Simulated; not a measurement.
# LaAlNi4 (Cmmm): the equilibrium volume, part 2 of 2

At what volume is LaAlNi4 (Cmmm) free of pressure?

DFT PBEsol, scalar-relativistic, plane waves, PAW. The steps go on from the part before.

**3. Relaxing cell and atoms**

Input file input.yaml:

```yaml
crystal:
  lattice:
    - [2.58382129, -4.23842017, 0.0]
    - [2.58382129, 4.23842017, 0.0]
    - [0.0, 0.0, 4.03980346]
  atoms:
    - { symbol: Al, position: [0.0, 0.0, 0.5] }
    - { symbol: La, position: [0.5, 0.5, 0.0] }
    - { symbol: Ni, position: [0.16943118, 0.83056882, 0.0] }
    - { symbol: Ni, position: [0.83056882, 0.16943118, 0.0] }
    - { symbol: Ni, position: [0.0, 0.5, 0.5] }
    - { symbol: Ni, position: [0.5, 0.0, 0.5] }
basis:
  ecutwfc: 420
kpoints:
  mp_grid: { grid: [8, 8, 8] }
hamiltonian:
  xc: pbesol
scf:
  occupations: { method: gaussian, width: 0.05 }
output:
  forces: true
  stress: true
  eigenvalues: true
  write_density: true
  write_potential: true
  elf: true
  volumetric_format: npy
relax:
  adjacent_minimum: "off"
  f_tol: 0.005
  max_steps: 80
  cell: { stress_tol: 0.05 }
```

On the command line:

```
dft run input.yaml --threads 8 --pin off --max-ram 14336MiB --backend cpu --events-out ev --progress --plain --runs-dir out
```

What it wrote:

```text
Warning: RAYON_NUM_THREADS=8 ignored (pool sized by the plan → 8); use --threads N
Engine: dft, aarch64-unknown-linux-gnu
Pseudopotentials: kind: paw
Pseudopotential: Al, paw, valence charge 3, recommended cutoff 420 eV (normal), Al.paw
Pseudopotential: La, paw, valence charge 11, recommended cutoff 420 eV (normal), La.paw
Pseudopotential: Ni, paw, valence charge 18, recommended cutoff 420 eV (normal), Ni.paw
Functional definition: PBEsol
  exchange = pbesol_x
  correlation = pbesol_c
Crystal: 6 atoms, lattice volume = 88.482 Å³
Basis set: ecut = 420 eV, 1727 PW (Γ), exchange–correlation on 72×72×60 points (8 copies of the dense FFT grid, shifted against one another)
Bands: 52, of which v1, the nominal top of the filled ones, is band 43 counted from 1 (42 counted from 0)
Symmetry: 8 space group operations
Space group: Cmmm (ITA 65), of the structure as read, at distance tolerance 4.5e-5 Å
k-points: 105 of 512
Non-local potential: Al, projectors of the file, l = 0: 2, l = 1: 2, l = 2: 1
Non-local potential: La, projectors of the file, l = 0: 3, l = 1: 2, l = 2: 2, l = 3: 3
Non-local potential: Ni, projectors of the file, l = 0: 3, l = 1: 2, l = 2: 3, l = 3: 1
PAW form: soft (Blöchl's): semilocal exchange-correlation on the pseudo side does not see the compensation charge
PAW frozen core: Al, regenerated for the run's functional, and the local potential with it (the file was generated under x = pbe(κ = 0.804, μ = 0.2195149727645171), c = pbe(β = 0.06672455060314922))
PAW frozen core: La, regenerated for the run's functional, and the local potential with it (the file was generated under x = pbe(κ = 0.804, μ = 0.2195149727645171), c = pbe(β = 0.06672455060314922))
PAW frozen core: Ni, regenerated for the run's functional, and the local potential with it (the file was generated under x = pbe(κ = 0.804, μ = 0.2195149727645171), c = pbe(β = 0.06672455060314922))
PAW one-centre angular grid: Al, 110 points (default); XC on 64 Gauss nodes
PAW one-centre angular grid: La, 590 points (default); XC on 64 Gauss nodes
PAW one-centre angular grid: Ni, 590 points (default); XC on 64 Gauss nodes
Initial density: superposition of atomic densities (neutral atoms: chi_scale 0, normalization atom), corrected by the library's trained network
Initial wavefunctions: pseudopotential atomic-orbital guess
Functional: x = pbesol(κ = 0.804, μ = 0.12345679012345678), c = pbesol(β = 0.046)
SCF iter   1: F=—  HF=-29908.449020 eV  |F-HF|=—  |Δ(HF+E_count)|=         —  Δρ=2.47e-2  dr2=3.70e-1  ethr=1.77e-3  ⟨swp⟩=5.9  Hψ=19974  notcnv=0  defer=5
preconditioner: auto → Kerker (q_TF=auto, 2.715 Å⁻¹)  [metal: Δε(μ)=0.021 eV  Ē_g=5.823 eV  σ=0.050 eV  W_gap=0.23  n_scr=26 (ndim 8)  ℏωp=28.5 eV  f_vac=0.000  D(μ)=2.90/eV (n_scr^D=22)]
SCF iter   2: F=—  HF=-29908.410293 eV  |F-HF|=—  |Δ(HF+E_count)|=   3.87e-2  Δρ=5.62e-3  dr2=2.26e-2  ethr=4.30e-4  ⟨swp⟩=2.0  Hψ=8358  notcnv=0  defer=344
SCF iter   3: F=—  HF=-29908.407361 eV  |F-HF|=—  |Δ(HF+E_count)|=   2.93e-3  Δρ=1.45e-3  dr2=2.20e-3  ethr=2.63e-5  ⟨swp⟩=1.9  Hψ=7723  notcnv=0  defer=389
SCF iter   4: F=—  HF=-29908.407082 eV  |F-HF|=—  |Δ(HF+E_count)|=   2.79e-4  Δρ=3.78e-4  dr2=1.47e-4  ethr=2.56e-6  ⟨swp⟩=2.0  Hψ=7680  notcnv=0  defer=389
SCF iter   5: F=—  HF=-29908.407070 eV  |F-HF|=—  |Δ(HF+E_count)|=   1.18e-5  Δρ=1.72e-4  dr2=3.16e-5  ethr=1.71e-7  ⟨swp⟩=2.2  Hψ=8783  notcnv=0  defer=389
SCF iter   6: F=—  HF=-29908.407075 eV  |F-HF|=—  |Δ(HF+E_count)|=   4.51e-6  Δρ=6.59e-5  dr2=4.54e-6  ethr=3.68e-8  ⟨swp⟩=1.4  Hψ=5633  notcnv=0  defer=389
SCF iter   7: F=—  HF=-29908.407074 eV  |F-HF|=—  |Δ(HF+E_count)|=   5.03e-7  Δρ=3.20e-5  dr2=6.84e-7  ethr=5.28e-9  ⟨swp⟩=2.0  Hψ=8871  notcnv=0  defer=389
SCF iter   8: F=-29908.407074 eV  HF=-29908.407074 eV  |F-HF|=5.80e-8  |Δ(HF+E_count)|=   7.46e-8  Δρ=1.04e-5  dr2=8.05e-8  ethr=1.16e-10  ⟨swp⟩=13.6  Hψ=42323  notcnv=0
SCF 1 converged in 8 iterations: F = -29908.407074 eV  dr2 = 8.05e-8
relax step   1: F+E_penalty+E_count = -29908.40707435 eV  Δ(F+E_penalty+E_count) = +0.000e0 eV  max|allowed force component| = 3.988e-2 eV/Å  Δτ_max = 0.0000 Å  P = -3.592 GPa  Ω = 88.482 Å³  (8 SCF iters, dr2 threshold 1.00e-7 eV, accepted)
Crystal: 6 atoms, lattice volume = 86.439 Å³
Basis set: ecut = 420 eV, 1707 PW (Γ), exchange–correlation on 72×72×60 points (8 copies of the dense FFT grid, shifted against one another)
Initial density: handed on by an earlier stage of this run
Initial wavefunctions: those handed on with the density
iter 1 solved again at ethr=3.15e-5 eV; its pass at ethr=3.10e-3 eV (dr2=2.71e-2 eV) is discarded
SCF iter   1: F=—  HF=-29908.438131 eV  |F-HF|=—  |Δ(HF+E_count)|=         —  Δρ=6.47e-3  dr2=2.71e-2  ethr=3.15e-5  ⟨swp⟩=2.0  Hψ=28994  notcnv=0
preconditioner: auto → Kerker (q_TF=auto, 2.726 Å⁻¹)  [metal: Δε(μ)=0.004 eV  Ē_g=5.977 eV  σ=0.050 eV  W_gap=0.04  n_scr=26 (ndim 8)  ℏωp=28.8 eV  f_vac=0.000  D(μ)=2.77/eV (n_scr^D=20)]
SCF iter   2: F=—  HF=-29908.435797 eV  |F-HF|=—  |Δ(HF+E_count)|=   2.33e-3  Δρ=1.52e-3  dr2=2.02e-3  ethr=3.15e-5  ⟨swp⟩=1.9  Hψ=5667  notcnv=0
SCF iter   3: F=—  HF=-29908.435479 eV  |F-HF|=—  |Δ(HF+E_count)|=   3.18e-4  Δρ=4.82e-4  dr2=2.56e-4  ethr=2.35e-6  ⟨swp⟩=2.0  Hψ=6153  notcnv=0
SCF iter   4: F=—  HF=-29908.435454 eV  |F-HF|=—  |Δ(HF+E_count)|=   2.48e-5  Δρ=2.17e-4  dr2=4.29e-5  ethr=2.98e-7  ⟨swp⟩=2.0  Hψ=8534  notcnv=0
SCF iter   5: F=—  HF=-29908.435449 eV  |F-HF|=—  |Δ(HF+E_count)|=   4.96e-6  Δρ=8.18e-5  dr2=4.24e-6  ethr=4.99e-8  ⟨swp⟩=2.3  Hψ=8498  notcnv=0
SCF iter   6: F=—  HF=-29908.435448 eV  |F-HF|=—  |Δ(HF+E_count)|=   7.69e-7  Δρ=3.08e-5  dr2=8.39e-7  ethr=6.98e-10  ⟨swp⟩=13.0  Hψ=52084  notcnv=0
SCF iter   7: F=-29908.435448 eV  HF=-29908.435448 eV  |F-HF|=4.68e-8  |Δ(HF+E_count)|=   1.11e-7  Δρ=7.79e-6  dr2=5.39e-8  ethr=6.98e-10  ⟨swp⟩=9.5  Hψ=39075  notcnv=0
SCF 2 converged in 7 iterations: F = -29908.435448 eV  dr2 = 5.39e-8
relax step   2: F+E_penalty+E_count = -29908.43544797 eV  Δ(F+E_penalty+E_count) = -2.837e-2 eV  max|allowed force component| = 4.106e-2 eV/Å  Δτ_max = 0.0011 Å  P = -0.595 GPa  Ω = 86.439 Å³  energy of the carried Pulay correction = +4.275e-4 eV  (7 SCF iters, dr2 threshold 6.00e-7 eV, accepted)
Crystal: 6 atoms, lattice volume = 86.058 Å³
Basis set: ecut = 420 eV, 1695 PW (Γ), exchange–correlation on 72×72×60 points (8 copies of the dense FFT grid, shifted against one another)
iter 1 solved again at ethr=1.60e-6 eV; its pass at ethr=3.10e-3 eV (dr2=1.37e-3 eV) is discarded
SCF iter   1: F=—  HF=-29908.436715 eV  |F-HF|=—  |Δ(HF+E_count)|=         —  Δρ=1.40e-3  dr2=1.21e-3  ethr=1.60e-6  ⟨swp⟩=2.0  Hψ=24076  notcnv=0
preconditioner: auto → Kerker (q_TF=auto, 2.728 Å⁻¹)  [metal: Δε(μ)=0.008 eV  Ē_g=6.003 eV  σ=0.050 eV  W_gap=0.09  n_scr=26 (ndim 8)  ℏωp=28.9 eV  f_vac=0.000  D(μ)=2.70/eV (n_scr^D=20)]
SCF iter   2: F=—  HF=-29908.436605 eV  |F-HF|=—  |Δ(HF+E_count)|=   1.11e-4  Δρ=3.49e-4  dr2=9.93e-5  ethr=1.40e-6  ⟨swp⟩=1.0  Hψ=5465  notcnv=0
SCF iter   3: F=—  HF=-29908.436590 eV  |F-HF|=—  |Δ(HF+E_count)|=   1.50e-5  Δρ=8.68e-5  dr2=1.02e-5  ethr=1.15e-7  ⟨swp⟩=2.1  Hψ=8409  notcnv=0
SCF iter   4: F=—  HF=-29908.436588 eV  |F-HF|=—  |Δ(HF+E_count)|=   1.65e-6  Δρ=4.31e-5  dr2=2.04e-6  ethr=1.19e-8  ⟨swp⟩=2.0  Hψ=9036  notcnv=0
iter 5 did not close the SCF: its close was put off for the readings that it lacked (scf_convergence_deferred on its scf_iter line)
SCF iter   5: F=-29908.436587 eV  HF=-29908.436588 eV  |F-HF|=1.85e-7  |Δ(HF+E_count)|=   3.48e-7  Δρ=1.40e-5  dr2=1.71e-7  ethr=2.37e-9  ⟨swp⟩=2.1  Hψ=7076  notcnv=0
SCF iter   6: F=-29908.436588 eV  HF=-29908.436588 eV  |F-HF|=1.47e-8  |Δ(HF+E_count)|=   2.05e-8  Δρ=5.86e-6  dr2=2.40e-8  ethr=1.98e-10  ⟨swp⟩=8.6  Hψ=37201  notcnv=0
SCF 3 converged in 6 iterations: F = -29908.436588 eV  dr2 = 2.40e-8
relax step   3: F+E_penalty+E_count = -29908.43658761 eV  Δ(F+E_penalty+E_count) = -1.140e-3 eV  max|allowed force component| = 2.365e-2 eV/Å  Δτ_max = 0.0039 Å  P = +0.024 GPa  Ω = 86.058 Å³  energy of the carried Pulay correction = +5.084e-4 eV  (6 SCF iters, dr2 threshold 6.00e-7 eV, accepted)
Crystal: 6 atoms, lattice volume = 86.081 Å³
iter 1 solved again at ethr=2.13e-7 eV; its pass at ethr=3.10e-3 eV (dr2=1.83e-4 eV) is discarded
SCF iter   1: F=—  HF=-29908.436787 eV  |F-HF|=—  |Δ(HF+E_count)|=         —  Δρ=3.90e-4  dr2=1.73e-4  ethr=2.13e-7  ⟨swp⟩=2.4  Hψ=24150  notcnv=0
preconditioner: auto → Kerker (q_TF=auto, 2.728 Å⁻¹)  [metal: Δε(μ)=0.010 eV  Ē_g=6.003 eV  σ=0.050 eV  W_gap=0.11  n_scr=26 (ndim 8)  ℏωp=28.9 eV  f_vac=0.000  D(μ)=2.73/eV (n_scr^D=20)]
SCF iter   2: F=—  HF=-29908.436765 eV  |F-HF|=—  |Δ(HF+E_count)|=   2.22e-5  Δρ=2.03e-4  dr2=6.95e-5  ethr=2.01e-7  ⟨swp⟩=1.4  Hψ=5511  notcnv=0
SCF iter   3: F=—  HF=-29908.436756 eV  |F-HF|=—  |Δ(HF+E_count)|=   8.47e-6  Δρ=7.69e-5  dr2=7.36e-6  ethr=8.08e-8  ⟨swp⟩=2.0  Hψ=9459  notcnv=0
SCF iter   4: F=—  HF=-29908.436743 eV  |F-HF|=—  |Δ(HF+E_count)|=   1.30e-5  Δρ=3.20e-5  dr2=7.75e-7  ethr=8.56e-9  ⟨swp⟩=2.0  Hψ=8716  notcnv=0
SCF iter   5: F=—  HF=-29908.436743 eV  |F-HF|=—  |Δ(HF+E_count)|=   1.07e-7  Δρ=7.67e-6  dr2=4.78e-8  ethr=9.01e-10  ⟨swp⟩=2.4  Hψ=8494  notcnv=0
SCF iter   6: F=-29908.436743 eV  HF=-29908.436743 eV  |F-HF|=7.28e-9  |Δ(HF+E_count)|=   6.25e-9  Δρ=3.49e-6  dr2=1.03e-8  ethr=4.07e-11  ⟨swp⟩=9.6  Hψ=35977  notcnv=0
SCF 4 converged in 6 iterations: F = -29908.436743 eV  dr2 = 1.03e-8
relax step   4: F+E_penalty+E_count = -29908.43674324 eV  Δ(F+E_penalty+E_count) = -1.556e-4 eV  max|allowed force component| = 2.425e-3 eV/Å  Δτ_max = 0.0046 Å  P = -0.001 GPa  Ω = 86.081 Å³  energy of the carried Pulay correction = +5.035e-4 eV  (6 SCF iters, dr2 threshold 3.50e-8 eV, accepted)
Basis set: ecut = 420 eV, 1695 PW (Γ), exchange–correlation on 72×72×54 points (8 copies of the dense FFT grid, shifted against one another)
Initial wavefunctions: pseudopotential atomic-orbital guess (no wavefunctions were taken with the density)
iter 1 solved again at ethr=7.10e-7 eV; its pass at ethr=3.10e-3 eV (dr2=6.11e-4 eV) is discarded
SCF iter   1: F=—  HF=-29908.436198 eV  |F-HF|=—  |Δ(HF+E_count)|=         —  Δρ=3.14e-5  dr2=1.11e-7  ethr=7.10e-7  ⟨swp⟩=4.0  Hψ=33034  notcnv=0
eigensolver tolerance schedule: the retry pair's looser diagonalisation over-reported the residual by 5487.23 of it (diagonalisation noise at an unbounded share of the residual, at the tolerance the schedule requests for it); recorded, not acted on — ethr = c·dr2/N_el stays at c = 1.0e-1
preconditioner: auto → Kerker (q_TF=auto, 2.728 Å⁻¹)  [metal: Δε(μ)=0.010 eV  Ē_g=6.004 eV  σ=0.050 eV  W_gap=0.11  n_scr=26 (ndim 8)  ℏωp=28.9 eV  f_vac=0.000  D(μ)=2.73/eV (n_scr^D=20)]
SCF iter   2: F=—  HF=-29908.436241 eV  |F-HF|=—  |Δ(HF+E_count)|=   4.23e-5  Δρ=1.74e-5  dr2=1.24e-7  ethr=1.29e-10  ⟨swp⟩=3.6  Hψ=13053  notcnv=0
SCF iter   3: F=—  HF=-29908.436241 eV  |F-HF|=—  |Δ(HF+E_count)|=   2.99e-9  Δρ=6.14e-6  dr2=1.47e-8  ethr=1.29e-10  ⟨swp⟩=2.0  Hψ=8419  notcnv=0
SCF iter   4: F=—  HF=-29908.436241 eV  |F-HF|=—  |Δ(HF+E_count)|=   3.86e-9  Δρ=2.02e-6  dr2=1.45e-9  ethr=1.71e-11  ⟨swp⟩=2.0  Hψ=8912  notcnv=0
SCF iter   5: F=—  HF=-29908.436241 eV  |F-HF|=—  |Δ(HF+E_count)|=  5.31e-10  Δρ=7.40e-7  dr2=2.75e-10  ethr=1.69e-12  ⟨swp⟩=2.3  Hψ=8990  notcnv=0
SCF iter   6: F=-29908.436241 eV  HF=-29908.436241 eV  |F-HF|=2.91e-11  |Δ(HF+E_count)|=    0.00e0  Δρ=1.80e-7  dr2=3.76e-11  ethr=1.00e-12  ⟨swp⟩=6.5  Hψ=28069  notcnv=0
SCF 5 converged in 6 iterations: F = -29908.436241 eV  dr2 = 3.76e-11
relax step   5: F+E_penalty+E_count = -29908.43624064 eV  Δ(F+E_penalty+E_count) = +5.026e-4 eV  max|allowed force component| = 2.414e-3 eV/Å  Δτ_max = 0.0000 Å  P = +0.002 GPa  Ω = 86.081 Å³  stress off target by 1.48e-2 GPa  SCF on the basis re-selected at this cell (its energy is not comparable with the rows above)  (6 SCF iters)
basis re-selected at this cell: Δ(F+E_penalty+E_count) = +5.026e-4 eV, ΔP = +0.003 GPa vs the last step (what re-selecting the basis moved, of the pressure what is left beyond the Pulay correction that the steps carried, after the strain that the cell walked since its last selection, with what the two solves' SCF thresholds leave and, on support functions, any second-order correction that the steps lacked; it is no measure of the basis error at this ecutwfc). The dense FFT grid was sized anew with the basis: this SCF ran on 36×36×27 points, the steps before it on 36×36×30, so part of this shift can come from that change (see relax.cell in the input reference). This SCF's stress stands 1.48e-2 GPa from its target on what of the cell is left free (relax.cell.stress_tol is 5.00e-2 GPa) and its largest allowed force component is 2.41e-3 eV/Å (relax.f_tol is 5.00e-3 eV/Å): within both
SCF converged after 6 iterations
Free energy (F): -29908.436241 eV
Harris-Foulkes:  -29908.436241 eV  (|F-HF|=2.91e-11)
Internal energy: -29908.432825 eV  (E = F + TS)
E sigma→0 (E₀):  -29908.434533 eV
Entropy (-TS):   -0.003416 eV (-0.569 meV/atom)
Fermi energy:    15.207988 eV
--- Per-component energies (eV) ---
  E_band       = -1290.529221
  E_kinetic    = 1360.049127
  E_local      = -18126.365834  (includes V_loc(G=0)·N_el)
  E_nonlocal   = 2659.548860
  E_hartree    = 7805.557945
  E_xc         = -518.903652
  E_vxc        = -617.931149  (∫ρ·V_xc dr)
  E_paw        = -12171.092470  (= ΣΔE_a)
  E_vpaw       = -2176.948301  (= ΣTr[D̂ρ^β])
  E_aug_tail   = 0.001855  (compensation charges beyond the density's cutoff)
  E_ewald      = -10918.206459
  E_core_change = 0.977804  (= ΣΔE_core)
  E_smearing   = -0.003416  (= −TS)
  E_closure    = -0.000000  (closes the sum)
  Σ components = -29908.436241   (vs F -29908.436241, Δ=0.00e0)
--- Forces (eV/Å), atoms counted from 1 ---
  atom   1  Al    -0.00000000     0.00000000     0.00000000
  atom   2  La     0.00000000     0.00000000     0.00000000
  atom   3  Ni     0.00000000    -0.00241417     0.00000000
  atom   4  Ni     0.00000000     0.00241417     0.00000000
  atom   5  Ni     0.00000000     0.00000000     0.00000000
  atom   6  Ni     0.00000000     0.00000000     0.00000000
  max |Σ_I F_I| component: 2.52e-29 eV/Å
--- Stress (GPa, compression-positive) ---
        0.004342       0.000000       0.000000
        0.000000      -0.013934       0.000000
        0.000000       0.000000       0.014834
  P = ⅓ Tr σ = 0.0017 GPa (0.017 kbar)
--- Band table (eV; the first three rows and the last of 105) ---
  k-point 0: bands = ["-87.4753", "-87.4634", "-87.4258", "-87.4244", "-48.1438", "-48.1350", "-48.0876", "-48.0867", "-48.0134", "-47.9679", "-47.9593", "-47.9556", "-47.9283", "-47.9105", "-47.8978", "-47.8841", "-16.4007", "-0.4116", "-0.3856", "-0.0623", "6.7067", "11.1510", "11.6890", "11.8049", "11.8218", "12.1476", "12.2546", "12.3986", "12.7959", "12.9365", "12.9739", "13.0834", "13.3322", "13.6569", "13.9894", "14.0426", "14.1259", "14.2756", "14.4213", "14.4444", "15.1770", "15.2031", "15.2981", "15.5960", "15.9676", "16.0020", "16.6872", "17.3237", "18.3763", "18.4040", "18.4046", "18.7785"]
  k-point 1: bands = ["-87.4748", "-87.4634", "-87.4258", "-87.4249", "-48.1459", "-48.1385", "-48.0860", "-48.0766", "-48.0182", "-47.9787", "-47.9546", "-47.9540", "-47.9292", "-47.9057", "-47.8976", "-47.8851", "-16.3955", "-0.4018", "-0.3791", "-0.1540", "6.8891", "11.1169", "11.6844", "11.7032", "11.8533", "12.3325", "12.3911", "12.4246", "12.7650", "13.0027", "13.0428", "13.0860", "13.4339", "13.6152", "13.9394", "14.0730", "14.0943", "14.2784", "14.4110", "14.4245", "14.8213", "14.9027", "15.2823", "15.3287", "15.8390", "15.9473", "17.0307", "17.0596", "18.3777", "18.3782", "18.3805", "18.5562"]
  k-point 2: bands = ["-87.4736", "-87.4634", "-87.4261", "-87.4258", "-48.1635", "-48.1236", "-48.0842", "-48.0589", "-48.0282", "-47.9985", "-47.9519", "-47.9494", "-47.9320", "-47.8970", "-47.8956", "-47.8875", "-16.3828", "-0.3778", "-0.3643", "-0.3633", "7.3963", "10.9232", "11.6099", "11.6416", "11.9181", "12.4871", "12.5721", "12.6970", "12.7608", "13.0444", "13.2875", "13.2926", "13.5265", "13.5957", "13.7377", "13.8765", "14.0552", "14.1962", "14.2611", "14.3893", "14.4003", "14.4917", "15.1335", "15.2033", "15.5590", "15.7726", "16.5285", "17.6172", "18.2986", "18.3109", "18.3944", "18.4297"]
  k-point 104: bands = ["-87.4718", "-87.4634", "-87.4272", "-87.4265", "-48.1817", "-48.0896", "-48.0816", "-48.0417", "-48.0405", "-48.0334", "-47.9559", "-47.9396", "-47.9364", "-47.8934", "-47.8928", "-47.8842", "-16.3576", "-0.5809", "-0.4732", "-0.3527", "9.7415", "10.0448", "10.2603", "10.9273", "12.0744", "12.3040", "12.4087", "12.5540", "12.8763", "13.0031", "13.0044", "13.1106", "13.2304", "13.4290", "13.6522", "13.6821", "13.8996", "14.2029", "14.3651", "14.5557", "14.6234", "14.6246", "15.1505", "15.2902", "16.4780", "16.9646", "16.9981", "18.1441", "18.2925", "18.3664", "18.5155", "18.5632"]
--- Relaxed structure (4 steps of the walk, 4 accepted, 1 SCFs on fresh bases) ---
  F+E_penalty+E_count = -29908.43624064 eV   max|allowed force component| = 2.414e-3 eV/Å   (the final SCF, on the basis selected at the relaxed cell)
  cell:  # Å, volume = 86.0813 Å³
    - [2.547041198663436, -4.214675405009558, 0.0]
    - [2.547041198663436, 4.214675405009558, 0.0]
    - [0.0, 0.0, 4.009394189767444]
  atoms:
    - { symbol: Al, position: [8.52677907489832e-21, -8.526779074898569e-21, 0.49999999999999994] }
    - { symbol: La, position: [0.5, 0.5, 0.0] }
    - { symbol: Ni, position: [0.1705615158912614, 0.8294384841087385, 0.0] }
    - { symbol: Ni, position: [0.8294384841087385, 0.1705615158912614, 0.0] }
    - { symbol: Ni, position: [0.0, 0.5, 0.49999999999999994] }
    - { symbol: Ni, position: [0.5, 0.0, 0.49999999999999994] }
```

Run time: 25 s. Hardware: 8 threads of Arm Neoverse V1, shared host; peak memory 0.82 GiB.

The steps of the relaxation:

```csv
step,energy from step 1 (meV/atom),largest force component (eV/Å),pressure (GPa),volume (Å³/atom)
1,0.0,0.040,-3.59,14.747
2,-4.7,0.041,-0.59,14.407
3,-4.9,0.024,0.02,14.343
4,-4.9,0.002,0.00,14.347
5,-4.9,0.002,0.00,14.347
```

Step 1 is the start. Step 5 repeats the geometry before it on a plane-wave basis chosen anew for the final cell, which shifts the energy by +0.1 meV/atom. The run keeps the 8 symmetry operations that it found, so it can't reach a distortion that breaks them.

In short: volume 14.347 Å³/atom, pressure 0.00 GPa, metallic.

**4. The cell, before and after**

How the cell compares, before and after:

| cell as typed | before | after | change |
| --- | --- | --- | --- |
| a (Å) | 4.964 | 4.925 | -0.8 % |
| b (Å) | 4.964 | 4.925 | -0.8 % |
| c (Å) | 4.040 | 4.009 | -0.8 % |
| γ (°) | 117.27 | 117.71 | +0.44° |
| volume (Å³/atom) | 14.747 | 14.347 | -2.7 % |
| shortest distance (Å) | 2.478 | 2.462 | -0.7 % |
| space group | Cmmm | Cmmm | same |

**5. Results**

What follows sums up all 2 parts. Changes of volume or cell count from the first structure of part 1.

| quantity | value |
| --- | --- |
| volume | 14.347 Å³/atom |
| pressure | 0.00 GPa |
| conventional cell | a = 5.094 Å, b = 8.429 Å, c = 4.009 Å, α = 90.00°, β = 90.00°, γ = 90.00° |
| gap on the mesh | none (metal) |

In words: Over the 2 runs shown the cell moved from 14.75 to 14.35 Å³/atom, a change of -2.7 %, where the pressure is zero within 0.01 GPa. Spin polarisation wasn't allowed in this run.
